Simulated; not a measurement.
## InPt under changes of volume

One of the cells (18.774 Å³/atom); the others are scaled copies at fixed shape and fractional positions:

```
Pt In
1.0
     1.58244    0.91362    4.32863
    -1.58244    0.91362    4.32863
     0.00000   -1.82725    4.32863
Pt In
1 1
Direct
  0.00000 0.00000 0.00000
  0.50000 0.50000 0.50000
```

The cell comes from a database or a generator and needn't be the stable form of this composition.

```yaml
Program: an electronic-structure code
Functional: PBEsol
Potentials_or_basis: all-electron LAPW, scalar-relativistic
Cutoff: 274 eV (chosen from the basis error)
Basis_error_allowed: 0.0005 eV/atom
k_mesh: 10 × 10 × 10
Occupations: fermi-dirac, width 0.05 eV
Spin: no spin polarisation
```

```tsv
volume (Å³/atom)	energy over the lowest point (meV/atom)	pressure (GPa)
17.648	0.33	1.9
18.023	0.00	-1.4
18.399	6.87	-4.3
18.774	20.03	-6.8
19.150	38.67	-9.0
19.525	62.07	-10.9
19.901	?	?
```

Q: What does the run at 19.901 Å³/atom give?

A: Energy over the lowest point 89.62 meV/atom; pressure -12.5 GPa.

Worked out: A Birch-Murnaghan fit of order 3 (a polynomial in V^(-2/3)) to the other rows has its minimum at 17.85 Å³/atom with B0 = V·E''(V) = 155 GPa and B' = 5.4 at fixed shape and positions, which overstates the stiffness. It gives 89.68 meV/atom at 19.901 Å³/atom, against the run's 89.62, and -dE/dV = -12.6 GPa, against -12.5.

Energies are extrapolated to zero smearing.

Time and hardware: 7 timed runs behind this (PBEsol single point; inputs of 2 atoms) took 44 to 46 s of wall time each (median 45 s), on one thread of Arm Neoverse V2. Launch command: `dft run input.yaml --threads 1 --pin off --max-ram 3072MiB --backend cpu --events-out ev --progress --plain --runs-dir out`. The hosts were shared with other jobs. The program was a development build.
